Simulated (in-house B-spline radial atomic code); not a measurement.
# Lr⁹⁴⁺: excited configurations

How much energy does it take to promote electrons of Lr⁹⁴⁺ to other shells? Each configuration is solved by itself and compared with the reference.

The numbers are computed with in-house B-spline radial atomic code version 1 (Dirac-Hartree-Fock, average of configuration, Fermi nucleus, basis-set limit), except any that are marked as measured or tabulated.

## Step 1: The atom as given

* element: lawrencium (Z = 103)
* charge: +94
* electrons: 9
* configuration: [He] 2s2 2p5
* Hamiltonian: Dirac-Coulomb
* nucleus: Fermi, rms radius 5.947 fm

The outer shells:

[He] 2s2 2p5
```
[He] core
2s [↑↓]
2p [↑↓][↑↓][↑ ]
```

The boxes draw the filling by Hund's rule, which heavy ions in jj coupling don't follow; these runs average over all states of the configuration.

Settings of the run:

```ini
Z = 103
electrons = 9.0
configuration = [He] 2s2 2p5
hamiltonian = dirac
method = hf
spin_polarised = False
nucleus = fermi
rms_radius = 5.946506266393366
mass_number = 266
atomic_mass = 266.119874
speed_of_light = 137.035999084
```

From the earlier run of the reference: total energy -22549.007426 hartree. Levels, eight at most:

| orbital | occupation | energy (eV) | <r> (bohr) |
| --- | --- | --- | --- |
| 1s1/2 | 2 | -165621.1 | 0.01141 |
| 2s1/2 | 2 | -40812.7 | 0.04627 |
| 2p1/2 | 1.66667 | -40080.1 | 0.03669 |
| 2p3/2 | 3.33333 | -32974.1 | 0.04796 |

## Step 2: Run with [He] 2s2 2p4 6f1

Settings: those of step 1 with these lines changed.

```diff
@@ -2,3 +2,3 @@
 electrons = 9.0
-configuration = [He] 2s2 2p5
+configuration = [He] 2s2 2p4 6f1
 hamiltonian = dirac
```

Results of the run (chosen fields of its result record, rounded):

```text
{
  "status": "converged",
  "iterations": 7,
  "energy [hartree]": {"total": -21377.3861764, "kinetic": 30858.7586046, "nuclear": -52969.1285204, "coulomb": 896.163037169, "exact_exchange": -163.179297771},
  "breit [hartree]": {"gaunt": 36.27509, "retardation": -2.594198, "frequency_dependence": -0.8961549},
  "qed [hartree]": {"self_energy": 51.84043, "uehling": -16.06486, "wichmann_kroll": 0.9551525},
  "recoil [hartree]": 0.03357217,
  "total_with_corrections [hartree]": -21307.8371499,
  "orbitals [hartree, bohr; first row names the columns]": [
    ["name", "occ", "eps", "<r>"],
    ["1s1/2", 2.0, -6111.6989, 0.011405],
    ["2s1/2", 2.0, -1515.1947, 0.046122],
    ["2p1/2", 1.3333, -1491.3754, 0.036531],
    ["2p3/2", 2.6667, -1228.1414, 0.047719],
    ["6f5/2", 0.42857, -127.57555, 0.49368],
    ["6f7/2", 0.57143, -126.69219, 0.49783]
  ],
  "sum_r [bohr^k]": {"-1": 514.6298, "1": 0.7870605, "2": 0.2946553},
  "energy_minus_base [hartree]": 1171.62125,
  "energy_minus_base_with_corrections [hartree]": 1168.00266
}
```

Run time: 0.3 s. Hardware: 1 thread, shared host.

energy_minus_base is the energy less that of the reference run.

Radial density 4πr²n(r) and radial functions P(r) = rR(r):

| r (bohr) | 4πr²n | 2p3/2 | 6f7/2 |
| --- | --- | --- | --- |
| 0.00111 | 46.07 | 0.0396 | 0.0000 |
| 0.00163 | 69.20 | 0.0787 | 0.0000 |
| 0.00241 | 99.06 | 0.1561 | 0.0000 |
| 0.00355 | 130.7 | 0.3021 | 0.0000 |
| 0.00522 | 154.2 | 0.5673 | 0.0001 |
| 0.00769 | 156.3 | 1.0271 | 0.0005 |
| 0.0113 | 133.1 | 1.7485 | 0.0022 |
| 0.0167 | 106.5 | 2.7527 | 0.0088 |
| 0.0246 | 110.7 | 3.8072 | 0.0330 |
| 0.0362 | 125.3 | 4.3818 | 0.1118 |
| 0.0534 | 89.13 | 3.8520 | 0.3277 |
| 0.0786 | 27.93 | 2.2833 | 0.7463 |
| 0.116 | 3.643 | 0.7507 | 1.0810 |
| 0.171 | 0.1526 | 0.1045 | 0.3453 |
| 0.251 | 1.404 | 0.0043 | -1.1726 |
| 0.370 | 0.007065 | 0.0000 | -0.0610 |
| 0.545 | 3.234 | 0.0000 | 1.7964 |
| 0.803 | 0.3362 | 0.0000 | 0.5886 |
| 1.18 | 0.0003880 | 0.0000 | 0.0203 |
| 1.74 | 6.406e-10 | 0.0000 | 0.0000 |

On the record's full grid the radial density has clear maxima near r = 0.0063, 0.036, 0.25, 0.55 bohr.

X-ray form factor of the spherical density:

| sinθ/λ (1/Å) | f (electrons) |
| --- | --- |
| 0 | 9.000 |
| 0.1 | 8.978 |
| 0.2 | 8.916 |
| 0.3 | 8.818 |
| 0.4 | 8.694 |
| 0.6 | 8.408 |
| 0.8 | 8.143 |
| 1 | 7.952 |
| 1.4 | 7.798 |
| 1.8 | 7.725 |
| 2.5 | 7.371 |
| 4 | 6.495 |
| 6 | 5.116 |

## Step 3: [He] 2s1 2p5 6d1

Settings: those of step 2 with these lines changed.

```diff
@@ -2,3 +2,3 @@
 electrons = 9.0
-configuration = [He] 2s2 2p4 6f1
+configuration = [He] 2s1 2p5 6d1
 hamiltonian = dirac
```

Main fields:

```text
{
  "status": "converged",
  "iterations": 7,
  "energy [hartree]": {"total": -21178.0762633, "kinetic": 30099.538237, "nuclear": -52018.1814465, "coulomb": 895.408813321, "exact_exchange": -154.841867149},
  "breit [hartree]": {"gaunt": 36.92383, "retardation": -2.805718, "frequency_dependence": -1.176641},
  "qed [hartree]": {"self_energy": 48.55933, "uehling": -14.95311, "wichmann_kroll": 0.8949964},
  "recoil [hartree]": 0.03062709,
  "total_with_corrections [hartree]": -21110.6029483,
  "orbitals [hartree, bohr; first row names the columns]": [
    ["name", "occ", "eps", "<r>"],
    ["1s1/2", 2.0, -6110.5035, 0.011411],
    ["2s1/2", 1.0, -1516.7402, 0.04611],
    ["2p1/2", 1.6667, -1490.0044, 0.036531],
    ["2p3/2", 3.3333, -1226.2889, 0.047756],
    ["6d3/2", 0.4, -129.97511, 0.51478],
    ["6d5/2", 0.6, -128.00304, 0.52344]
  ],
  "sum_r [bohr^k]": {"-1": 505.369, "1": 0.8089779, "2": 0.3209674},
  "energy_minus_base [hartree]": 1370.93116,
  "energy_minus_base_with_corrections [hartree]": 1365.23686
}
```

Run time: 0.31 s. Hardware: 1 thread, shared host.

## Step 4: Configuration [He] 2s2 2p4 4f1

Settings: those of step 3 with these lines changed.

```diff
@@ -2,3 +2,3 @@
 electrons = 9.0
-configuration = [He] 2s1 2p5 6d1
+configuration = [He] 2s2 2p4 4f1
 hamiltonian = dirac
```

Main fields:

```text
{
  "status": "converged",
  "iterations": 7,
  "energy [hartree]": {"total": -21535.9064713, "kinetic": 31020.7946458, "nuclear": -53316.6176063, "coulomb": 923.132732776, "exact_exchange": -163.216243517},
  "breit [hartree]": {"gaunt": 36.28252, "retardation": -2.595803, "frequency_dependence": -0.8956296},
  "qed [hartree]": {"self_energy": 51.84028, "uehling": -16.06477, "wichmann_kroll": 0.9551472},
  "recoil [hartree]": 0.03389933,
  "total_with_corrections [hartree]": -21466.3508252,
  "orbitals [hartree, bohr; first row names the columns]": [
    ["name", "occ", "eps", "<r>"],
    ["1s1/2", 2.0, -6108.324, 0.011405],
    ["2s1/2", 2.0, -1511.8301, 0.046123],
    ["2p1/2", 1.3333, -1488.0057, 0.036532],
    ["2p3/2", 2.6667, -1224.7811, 0.047721],
    ["4f5/2", 0.42857, -287.27576, 0.18359],
    ["4f7/2", 0.57143, -284.32761, 0.18672]
  ],
  "sum_r [bohr^k]": {"-1": 518.0035, "1": 0.4764021, "2": 0.05350598},
  "energy_minus_base [hartree]": 1013.10095,
  "energy_minus_base_with_corrections [hartree]": 1009.48898
}
```

Run time: 0.26 s. Hardware: 1 thread, shared host.

## Step 5: [He] 2s2 2p4 4s1

Settings: those of step 4 with these lines changed.

```diff
@@ -2,3 +2,3 @@
 electrons = 9.0
-configuration = [He] 2s2 2p4 4f1
+configuration = [He] 2s2 2p4 4s1
 hamiltonian = dirac
```

Main fields:

```text
{
  "status": "converged",
  "iterations": 7,
  "energy [hartree]": {"total": -21582.8860451, "kinetic": 31181.0561438, "nuclear": -53524.3513526, "coulomb": 924.535637986, "exact_exchange": -164.12647427},
  "breit [hartree]": {"gaunt": 36.60102, "retardation": -2.641259, "frequency_dependence": -0.8904183},
  "qed [hartree]": {"self_energy": 52.26151, "uehling": -16.19805, "wichmann_kroll": 0.9624558},
  "recoil [hartree]": 0.0339743,
  "total_with_corrections [hartree]": -21512.7568161,
  "orbitals [hartree, bohr; first row names the columns]": [
    ["name", "occ", "eps", "<r>"],
    ["1s1/2", 2.0, -6107.6689, 0.011406],
    ["2s1/2", 2.0, -1512.0604, 0.046128],
    ["2p1/2", 1.3333, -1487.9619, 0.036543],
    ["2p3/2", 2.6667, -1224.9367, 0.047736],
    ["4s1/2", 1.0, -332.57128, 0.21255]
  ],
  "sum_r [bohr^k]": {"-1": 520.0237, "1": 0.5036335, "2": 0.06648916},
  "energy_minus_base [hartree]": 966.121381,
  "energy_minus_base_with_corrections [hartree]": 963.08299
}
```

It took 0.19 s on 1 thread, shared host.

## Step 6: Run with [He] 2s1 2p5 4f1

Settings: those of step 5 with these lines changed.

```diff
@@ -2,3 +2,3 @@
 electrons = 9.0
-configuration = [He] 2s2 2p4 4s1
+configuration = [He] 2s1 2p5 4f1
 hamiltonian = dirac
```

Main fields:

```text
{
  "status": "converged",
  "iterations": 7,
  "energy [hartree]": {"total": -21334.8772181, "kinetic": 30257.2133273, "nuclear": -52359.5543452, "coulomb": 922.219651126, "exact_exchange": -154.755851283},
  "breit [hartree]": {"gaunt": 36.89494, "retardation": -2.7982, "frequency_dependence": -1.175467},
  "qed [hartree]": {"self_energy": 48.55607, "uehling": -14.95323, "wichmann_kroll": 0.8950023},
  "recoil [hartree]": 0.03099861,
  "total_with_corrections [hartree]": -21267.4271,
  "orbitals [hartree, bohr; first row names the columns]": [
    ["name", "occ", "eps", "<r>"],
    ["1s1/2", 2.0, -6107.1886, 0.011411],
    ["2s1/2", 1.0, -1513.3577, 0.046109],
    ["2p1/2", 1.6667, -1486.6402, 0.03653],
    ["2p3/2", 3.3333, -1222.9056, 0.047756],
    ["4f5/2", 0.42857, -287.27586, 0.18359],
    ["4f7/2", 0.57143, -284.33054, 0.18672]
  ],
  "sum_r [bohr^k]": {"-1": 508.6833, "1": 0.4743774, "2": 0.05334502},
  "energy_minus_base [hartree]": 1214.13021,
  "energy_minus_base_with_corrections [hartree]": 1208.41271
}
```

Run time: 0.27 s. Hardware: 1 thread, shared host.

## Step 7: All configurations in order

| net move | configuration | energy above the reference (eV) | with Breit, QED, recoil (eV) | largest <r> (bohr) |
| --- | --- | --- | --- | --- |
| 2p → 4s | [He] 2s2 2p4 4s1 | 26289.5 | 26206.8 | 0.213 |
| 2p → 4f | [He] 2s2 2p4 4f1 | 27567.9 | 27469.6 | 0.187 |
| 2p → 6f | [He] 2s2 2p4 6f1 | 31881.4 | 31783.0 | 0.498 |
| 2s → 4f | [He] 2s1 2p5 4f1 | 33038.2 | 32882.6 | 0.187 |
| 2s → 6d | [He] 2s1 2p5 6d1 | 37304.9 | 37150.0 | 0.523 |

Quantum defects of the promoted electron, δ = n − ζ/√(−2ε) with ζ = 95 and ε its orbital energy in hartree:

| promotion | δ |
| --- | --- |
| 2p → 4s | 0.316 |
| 2p → 4f | 0.025 |
| 2p → 6f | 0.041 |
| 2s → 4f | 0.025 |
| 2s → 6d | 0.081 |

What this shows: At the bottom stands 2p → 4s (26289.5 eV), at the top 2s → 6d (37304.9 eV). 1 of them lies more than 2 % above the ionisation threshold that Koopmans' theorem gives (32974.1 eV), where such states can decay by emitting an electron. Of those tabulated, the defect is largest for 4s (0.32) and least for 4f (0.03); at this charge much of the defect is relativistic. These are averages over configurations, without correlation, not spectroscopic levels.
